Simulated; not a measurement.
**A bilayer of two SnO sheets: two sheets slid over each other**

Aim: map the energy of a bilayer of two SnO sheets (8 atoms in the cell) over two coordinates, and find its wells, ridges and stiffness.

Program: an electronic-structure code. Level of theory: DFT PBE+D3(BJ), scalar-relativistic, plane waves, PAW. These are calculated values, not measurements.

7 further runs of the same task are left out: 7 set aside as unsound or not needed.

## 1. The starting structure

Symmetry: P4/nmm, No. 129, tetragonal system. The conventional cell has a = 3.836 Å, b = 3.836 Å, c = 4.761 Å, α = 90.00°, β = 90.00°, γ = 90.00°. Around Sn (site symmetry 4mm) lie 4 O at 2.24 Å. O (site symmetry -4m2) is surrounded by 4 Sn at 2.24 Å.

Coordinates:

```xyz
8
Lattice="2.7126 -2.7126 0.0000 2.7126 2.7126 0.0000 0.0000 0.0000 9.5224" Properties=species:S:1:pos:R:3 pbc="T T T"
Sn    2.7126   -1.3563    8.3000
Sn    2.7126    1.3563    1.2224
Sn    2.7126   -1.3563    3.5388
Sn    2.7126    1.3563    5.9836
O     1.3563    0.0000    2.3806
O     4.0689    0.0000    7.1418
O     1.3563    0.0000    7.1418
O     4.0689    0.0000    2.3806
```

It goes back to an entry of the Materials Project, which need not be the stable form.

It is the result of an earlier relaxation at this level (volume 17.52 Å³/atom; gap on the mesh: none (metal)).

## 2. The lower layer alone in the bilayer's cell

The cell repeats along c, and a dipole correction in the vacuum removes the field between the copies.

Contents of input.yaml:

```yaml
crystal:
  lattice:
    - [3.8201636883, 0.0, 0.0]
    - [0.0, 3.8201636883, 0.0]
    - [0.0, 0.0, 22.2260802162]
  atoms:
    - { symbol: Sn, position: [0.75, 0.25, 0.2024648501] }
    - { symbol: O, position: [0.25, 0.25, 0.2556240236] }
    - { symbol: O, position: [0.75, 0.75, 0.2556240236] }
    - { symbol: Sn, position: [0.25, 0.75, 0.3087831971] }
basis:
  ecutwfc: 420
kpoints:
  mp_grid: { grid: [7, 7, 1] }
hamiltonian:
  xc: pbe
  pseudopotentials: { kind: paw, paw: { folder: soft_1 } }
  dispersion: d3bj
scf:
  occupations: { method: gaussian, width: 0.05 }
output:
  forces: true
  eigenvalues: true
efield:
  axis: 3
  dipole_correction: true
  ramp_width: 0.04
```

The run is started by

```bash
$ dft run input.yaml --threads 2 --pin off --max-ram 6144MiB --backend cpu --events-out ev --progress --plain --runs-dir out
```

The program printed (excerpt; [...] marks lines left out):

```text
Warning: RAYON_NUM_THREADS=2 ignored (pool sized by the plan → 2); use --threads N
[...]
Pseudopotentials: kind: paw
Pseudopotential: Sn, paw, valence charge 14, recommended cutoff 420 eV (normal), <dir>
Pseudopotential: O, paw, valence charge 6, recommended cutoff 420 eV (normal), <dir>
Functional definition: PBE
[...]
Crystal: 4 atoms, lattice volume = 324.360 Å³
Basis set: ecut = 420 eV, 6355 PW (Γ), exchange–correlation on 54×54×300 points (8 copies of the dense FFT grid, shifted against one another)
Bands: 24, of which v1, the nominal top of the filled ones, is band 20 counted from 1 (19 counted from 0)
Symmetry: 8 space group operations
k-points: 10 of 49
[...]
SCF converged after 10 iterations
Free energy (F): -13183.983347 eV
[...]
E sigma→0 (E₀):  -13183.983347 eV
Fermi energy:    -0.791159 eV
Dipole field:    D = 0.000026 V/Å  (p = 0.000047 e·Å, saw-weighted, corrected)
Work function:   Φ+ = 3.8717 eV   Φ− = 3.8723 eV
Levels:          The Fermi level and band energies are counted from a zero that moves with the ramp; work functions are not
[...]
--- Forces (eV/Å), atoms counted from 1 ---
  atom   1  Sn     0.00000000     0.00000000     0.00026383
  atom   2  O      0.00000000     0.00000000    -0.00007814
  atom   3  O     -0.00000000     0.00000000    -0.00007814
  atom   4  Sn    -0.00000000     0.00000000    -0.00012875
[...]
--- Band table (eV; the first three rows and the last of 10) ---
[... band rows left out ...]
[...]
```

Wall time 5 s (2 threads of Arm Neoverse V2, shared host); peak memory 0.46 GiB.

This gives gap on the mesh 3.07 eV; ionisation potential 5.41 eV; electron affinity 2.33 eV.

## 3. Setting up the map

Atoms count from 1 in the order of the input.

The upper layer of a bilayer is slid over the lower one; relaxed at each slide: nothing; the origin of the map has Sn5 above Sn4; the distance between the facing planes is held at 3.80 Å.

The axes are (1) slide of the upper layer along the first cell vector, from Sn5 above Sn4: 8 values from 0.000 to 0.875, periodic; (2) slide of the upper layer along the second cell vector, from Sn5 above Sn4: 8 values from 0.000 to 0.875, periodic.

Nothing else is relaxed. Points are written as (first, second).

The two vectors of the plane (Å): (3.820, 0.000, 0.000); (0.000, 3.820, 0.000).

Below, 8 of the grid's runs; all are launched alike.

## 4. Grid point (0/8, 0/8) of the map's two axes

input.yaml: that of step 2 with these lines changed.

```diff
@@ -10,2 +10,6 @@
     - { symbol: Sn, position: [0.25, 0.75, 0.3087831971] }
+    - { symbol: Sn, position: [0.25, 0.75, 0.479753515] }
+    - { symbol: O, position: [-0.25, 0.75, 0.5329126885] }
+    - { symbol: O, position: [0.25, 1.25, 0.5329126885] }
+    - { symbol: Sn, position: [-0.25, 1.25, 0.586071862] }
 basis:
```

The run is started by

```bash
$ dft run input.yaml --threads 2 --pin off --max-ram 6144MiB --backend cpu --events-out ev --progress --plain --runs-dir out
```

The program printed:

```text
Warning: RAYON_NUM_THREADS=2 ignored (pool sized by the plan → 2); use --threads N
Engine: dft, aarch64-unknown-linux-gnu
Pseudopotentials: kind: paw
Pseudopotential: Sn, paw, valence charge 14, recommended cutoff 420 eV (normal), <dir>
Pseudopotential: O, paw, valence charge 6, recommended cutoff 420 eV (normal), <dir>
Functional definition: PBE
  parameter kappa = 0.804
  parameter beta = 0.06672455060314922
  exchange = pbe_x(kappa = kappa, mu = beta*pi^2/3)
  correlation = pbe_c(beta = beta)
Crystal: 8 atoms, lattice volume = 324.360 Å³
Basis set: ecut = 420 eV, 6355 PW (Γ), exchange–correlation on 54×54×300 points (8 copies of the dense FFT grid, shifted against one another)
Bands: 48, of which v1, the nominal top of the filled ones, is band 40 counted from 1 (39 counted from 0)
Symmetry: 8 space group operations
k-points: 10 of 49
Non-local potential: Sn, projectors of the file, l = 0: 2, l = 1: 2, l = 2: 2, l = 3: 1
Non-local potential: O, projectors of the file, l = 0: 2, l = 1: 2, l = 2: 1
PAW form: soft (Blöchl's): semilocal exchange-correlation on the pseudo side does not see the compensation charge
PAW one-centre angular grid: Sn, 590 points (default); XC on 64 Gauss nodes
PAW one-centre angular grid: O, 110 points (default); XC on 64 Gauss nodes
Initial density: superposition of atomic densities (neutral atoms: chi_scale 0, normalization atom)
Initial wavefunctions: pseudopotential atomic-orbital guess
Functional: x = pbe(κ = 0.804, μ = 0.2195149727645171), c = pbe(β = 0.06672455060314922)
SCF iter   1: F=—  HF=-26376.152213 eV  |F-HF|=—  |Δ(HF+E_count)|=         —  Δρ=9.27e-2  dr2=3.31e1  ethr=3.10e-3  p=0.000 e·Å  D=1.77e-7 V/Å  ΔV_dip=-0.00 eV  dr2_dipole=3.41e-9  V_vac-E_F(+/−)=5.71/5.71 eV  ⟨swp⟩=7.0  Hψ=1837  notcnv=0
efield: sawtooth ramp at fractional position 0.8743 (placed from the atoms, in the widest stretch of the axis that holds none; the zero of the levels goes with the place), width 0.0400; the density the first Hamiltonian is built on has a dipole p = 0.000 e·Å; the dipole correction subtracts the counter field D = 1.77e-7 V/Å, which shifts the + side's vacuum level by -0.00 eV against the − side's; the planar-averaged density in the ramp window peaks in size at 1.6e-6 e/Å³
preconditioner: auto → Resta (q_TF=auto, 2.161 Å⁻¹)  ε∞=2.0  [insulator: Δε(μ)=2.743 eV  Ē_g=18.172 eV  σ=0.050 eV  W_gap=1.00  n_scr=50 (ndim 8)  ℏωp=18.4 eV  f_vac=0.465  D(μ)=0.00/eV (n_scr^D=0)  ε∞_Penn≈2.0  vacuum switching on, ρ_ref=2.4e-2 e/Å³]
SCF iter   2: F=—  HF=-26369.974972 eV  |F-HF|=—  |Δ(HF+E_count)|=    6.18e0  Δρ=6.50e-2  dr2=1.01e1  ethr=3.10e-3  p=-0.000 e·Å  D=-8.17e-6 V/Å  ΔV_dip=0.00 eV  dr2_dipole=5.44e-9  V_vac-E_F(+/−)=3.15/3.15 eV  ⟨swp⟩=4.7  Hψ=1258  notcnv=0  defer=32
SCF iter   3: F=—  HF=-26368.074906 eV  |F-HF|=—  |Δ(HF+E_count)|=    1.90e0  Δρ=1.42e-2  dr2=6.25e-1  ethr=3.10e-3  p=-0.000 e·Å  D=-1.66e-6 V/Å  ΔV_dip=0.00 eV  dr2_dipole=1.04e-9  V_vac-E_F(+/−)=4.27/4.27 eV  ⟨swp⟩=3.0  Hψ=852  notcnv=0  defer=34
SCF iter   4: F=—  HF=-26368.018873 eV  |F-HF|=—  |Δ(HF+E_count)|=   5.60e-2  Δρ=5.76e-3  dr2=1.94e-1  ethr=7.81e-4  p=-0.000 e·Å  D=-4.05e-5 V/Å  ΔV_dip=0.00 eV  dr2_dipole=3.70e-8  V_vac-E_F(+/−)=3.59/3.59 eV  ⟨swp⟩=2.9  Hψ=765  notcnv=0  defer=32
SCF iter   5: F=—  HF=-26367.985590 eV  |F-HF|=—  |Δ(HF+E_count)|=   3.33e-2  Δρ=2.10e-3  dr2=2.38e-2  ethr=2.42e-4  p=0.000 e·Å  D=1.30e-5 V/Å  ΔV_dip=-0.00 eV  dr2_dipole=2.67e-9  V_vac-E_F(+/−)=3.93/3.93 eV  ⟨swp⟩=3.3  Hψ=647  notcnv=0  defer=32
SCF iter   6: F=—  HF=-26367.981181 eV  |F-HF|=—  |Δ(HF+E_count)|=   4.41e-3  Δρ=4.65e-4  dr2=1.42e-3  ethr=2.97e-5  p=-0.000 e·Å  D=-7.99e-6 V/Å  ΔV_dip=0.00 eV  dr2_dipole=1.15e-9  V_vac-E_F(+/−)=3.93/3.93 eV  ⟨swp⟩=2.3  Hψ=632  notcnv=0  defer=32
SCF iter   7: F=—  HF=-26367.981334 eV  |F-HF|=—  |Δ(HF+E_count)|=   1.53e-4  Δρ=3.90e-4  dr2=7.74e-4  ethr=1.77e-6  p=-0.000 e·Å  D=-8.91e-7 V/Å  ΔV_dip=0.00 eV  dr2_dipole=4.25e-10  V_vac-E_F(+/−)=3.99/3.99 eV  ⟨swp⟩=3.4  Hψ=975  notcnv=0  defer=32
SCF iter   8: F=—  HF=-26367.981164 eV  |F-HF|=—  |Δ(HF+E_count)|=   1.70e-4  Δρ=4.09e-5  dr2=7.49e-6  ethr=9.68e-7  p=0.000 e·Å  D=9.47e-6 V/Å  ΔV_dip=-0.00 eV  dr2_dipole=5.30e-9  V_vac-E_F(+/−)=3.97/3.97 eV  ⟨swp⟩=2.0  Hψ=596  notcnv=0  defer=32
SCF iter   9: F=—  HF=-26367.980950 eV  |F-HF|=—  |Δ(HF+E_count)|=   2.15e-4  Δρ=2.54e-5  dr2=2.39e-6  ethr=9.36e-9  p=-0.000 e·Å  D=-2.79e-5 V/Å  ΔV_dip=0.00 eV  dr2_dipole=3.97e-8  V_vac-E_F(+/−)=3.97/3.97 eV  ⟨swp⟩=3.4  Hψ=967  notcnv=0  defer=32
SCF iter  10: F=—  HF=-26367.980949 eV  |F-HF|=—  |Δ(HF+E_count)|=   2.76e-7  Δρ=7.76e-6  dr2=2.19e-7  ethr=2.99e-9  p=0.000 e·Å  D=1.41e-5 V/Å  ΔV_dip=-0.00 eV  dr2_dipole=6.58e-9  V_vac-E_F(+/−)=3.97/3.97 eV  ⟨swp⟩=2.0  Hψ=599  notcnv=0  defer=32
SCF iter  11: F=-26367.980949 eV  HF=-26367.980949 eV  |F-HF|=2.28e-9  |Δ(HF+E_count)|=   1.67e-8  Δρ=2.24e-6  dr2=1.47e-8  ethr=1.25e-10  p=-0.000 e·Å  D=-2.52e-6 V/Å  ΔV_dip=0.00 eV  dr2_dipole=1.05e-10  V_vac-E_F(+/−)=3.97/3.97 eV  ⟨swp⟩=14.8  Hψ=2556  notcnv=0
SCF 1 converged in 11 iterations: F = -26367.980949 eV  dr2 = 1.47e-8
SCF converged after 11 iterations
Free energy (F): -26367.980949 eV
Harris-Foulkes:  -26367.980949 eV  (|F-HF|=2.28e-9)
Internal energy: -26367.980949 eV  (E = F + TS)
E sigma→0 (E₀):  -26367.980949 eV
Fermi energy:    2.218424 eV
Dipole field:    D = 0.000008 V/Å  (p = 0.000015 e·Å, saw-weighted, corrected)
Work function:   Φ+ = 3.9724 eV   Φ− = 3.9726 eV
Levels:          The Fermi level and band energies are counted from a zero that moves with the ramp; work functions are not
--- Per-component energies (eV) ---
  E_band       = -988.729205
  E_kinetic    = 1342.770432
  E_local      = -43548.134576  (includes V_loc(G=0)·N_el)
  E_nonlocal   = 790.189352
  E_hartree    = 21286.716518
  E_xc         = -788.618385
  E_vxc        = -684.098148  (∫ρ·V_xc dr)
  E_paw        = -18125.975021  (= ΣΔE_a)
  E_vpaw       = -1462.898775  (= ΣTr[D̂ρ^β])
  E_aug_tail   = 0.004188  (compensation charges beyond the density's cutoff)
  E_efield     = 0.000000  (sawtooth field / dipole correction)
  E_vefield    = 0.000000  (∫n·V_field dr)
  E_ewald      = 12676.338789
  E_disp       = -1.272245  (pairwise vdW)
  E_smearing   = -0.000000  (= −TS)
  E_closure    = -0.000000  (closes the sum)
  Σ components = -26367.980949   (vs F -26367.980949, Δ=0.00e0)
--- Forces (eV/Å), atoms counted from 1 ---
  atom   1  Sn    -0.00000000     0.00000000     0.01420669
  atom   2  O      0.00000000     0.00000000    -0.01862299
  atom   3  O     -0.00000000     0.00000000    -0.01862299
  atom   4  Sn    -0.00000000     0.00000000    -0.34536964
  atom   5  Sn    -0.00000000     0.00000000     0.34536489
  atom   6  O      0.00000000     0.00000000     0.01859729
  atom   7  O      0.00000000     0.00000000     0.01859729
  atom   8  Sn    -0.00000000     0.00000000    -0.01415410
  max |Σ_I F_I| component: 3.57e-6 eV/Å
--- Band table (eV; the first three rows and the last of 10) ---
  k-point 0: bands = ["-19.7907", "-19.7904", "-19.4317", "-19.4314", "-19.3930", "-19.3930", "-19.3900", "-19.3900", "-19.3783", "-19.3781", "-19.3534", "-19.3460", "-19.3458", "-19.3409", "-19.3188", "-19.3120", "-19.3109", "-19.3109", "-19.3083", "-19.3083", "-17.8538", "-17.8520", "-15.3536", "-15.3536", "-6.2433", "-6.0440", "-3.8556", "-3.8556", "-3.8494", "-3.8494", "-3.3142", "-2.6809", "-1.2796", "-1.2767", "-0.8656", "-0.8656", "-0.8621", "-0.8621", "0.3008", "1.1573", "3.6349", "3.9677", "3.9749", "5.2046", "5.9466", "6.1559", "6.1559", "6.4248"]
  k-point 1: bands = ["-19.7815", "-19.7811", "-19.4322", "-19.4315", "-19.3949", "-19.3932", "-19.3923", "-19.3893", "-19.3827", "-19.3824", "-19.3755", "-19.3735", "-19.3460", "-19.3440", "-19.3434", "-19.3345", "-19.3111", "-19.3088", "-19.3047", "-19.2976", "-17.6921", "-17.6903", "-15.4493", "-15.4491", "-6.1819", "-5.9991", "-3.8671", "-3.8404", "-3.7285", "-3.7227", "-3.4686", "-3.0233", "-1.5266", "-1.4845", "-1.0426", "-1.0392", "-0.9638", "-0.7325", "0.3651", "1.2005", "4.1272", "4.3589", "4.3905", "5.2429", "5.5764", "5.8504", "6.1949", "6.3323"]
  k-point 2: bands = ["-19.7558", "-19.7551", "-19.5261", "-19.5241", "-19.3997", "-19.3977", "-19.3921", "-19.3917", "-19.3906", "-19.3879", "-19.3861", "-19.3847", "-19.3380", "-19.3365", "-19.3301", "-19.3176", "-19.3133", "-19.3113", "-19.3001", "-19.2934", "-17.2818", "-17.2799", "-15.7369", "-15.7364", "-5.9863", "-5.8393", "-4.0961", "-3.8836", "-3.7098", "-3.6664", "-3.3638", "-3.3584", "-1.9257", "-1.8947", "-1.5174", "-1.5136", "-1.0065", "-0.4081", "0.4271", "1.2102", "3.9683", "4.7137", "4.7223", "5.2275", "5.2452", "5.8053", "6.1234", "6.7882"]
  k-point 9: bands = ["-19.7287", "-19.7265", "-19.7147", "-19.7123", "-19.3986", "-19.3978", "-19.3978", "-19.3971", "-19.3657", "-19.3654", "-19.3645", "-19.3643", "-19.3078", "-19.3047", "-19.3043", "-19.3037", "-19.3016", "-19.2858", "-19.2854", "-19.2838", "-16.3058", "-16.3043", "-16.1759", "-16.1745", "-6.6338", "-6.5981", "-6.4957", "-6.4625", "-3.2586", "-3.2043", "-3.0145", "-2.9838", "-0.6977", "-0.4799", "-0.4754", "-0.2445", "-0.2444", "0.1062", "0.1343", "0.7413", "3.4085", "3.6590", "4.0683", "4.3297", "5.4797", "5.6348", "6.4423", "6.5673"]
```

It took 10 s on 2 threads of Arm Neoverse V2, shared host; peak memory 0.54 GiB.

Read from this run: gap on the mesh 2.00 eV; ionisation potential 4.97 eV; electron affinity 2.97 eV.

## 5. Point (0/8, 2/8) of the map's two axes

input.yaml: that of step 4 with these lines changed.

```diff
@@ -10,6 +10,6 @@
     - { symbol: Sn, position: [0.25, 0.75, 0.3087831971] }
-    - { symbol: Sn, position: [0.25, 0.75, 0.479753515] }
-    - { symbol: O, position: [-0.25, 0.75, 0.5329126885] }
-    - { symbol: O, position: [0.25, 1.25, 0.5329126885] }
-    - { symbol: Sn, position: [-0.25, 1.25, 0.586071862] }
+    - { symbol: Sn, position: [0.25, 1.0, 0.479753515] }
+    - { symbol: O, position: [-0.25, 1.0, 0.5329126885] }
+    - { symbol: O, position: [0.25, 1.5, 0.5329126885] }
+    - { symbol: Sn, position: [-0.25, 1.5, 0.586071862] }
 basis:
```

The run is started by

```bash
$ dft run input.yaml --threads 2 --pin off --max-ram 6144MiB --backend cpu --events-out ev --progress --plain --runs-dir out
```

The program printed (excerpt; [...] marks lines left out):

```text
[...]
SCF converged after 11 iterations
Free energy (F): -26368.069052 eV
[...]
E sigma→0 (E₀):  -26368.069052 eV
Fermi energy:    2.220282 eV
Dipole field:    D = -0.000012 V/Å  (p = -0.000022 e·Å, saw-weighted, corrected)
Work function:   Φ+ = 3.9536 eV   Φ− = 3.9533 eV
Levels:          The Fermi level and band energies are counted from a zero that moves with the ramp; work functions are not
[...]
  atom   2  O      0.00000000    -0.06083984    -0.00411786
  atom   3  O      0.00000000     0.02469652    -0.00100110
  atom   4  Sn     0.00000000    -0.08552756    -0.15498180
  atom   5  Sn     0.00000000     0.08552613     0.15493784
  atom   6  O      0.00000000    -0.02469678     0.00102698
  atom   7  O      0.00000000     0.06084124     0.00414453
  atom   8  Sn     0.00000000     0.01251771    -0.01845134
[...]
--- Band table (eV; the first three rows and the last of 16) ---
[...]
```

Wall time 17 s (2 threads of Arm Neoverse V2, shared host); peak memory 0.56 GiB.

Read from this run: gap on the mesh 2.08 eV; ionisation potential 4.99 eV; electron affinity 2.91 eV.

(Continued in part 2 of 4.)
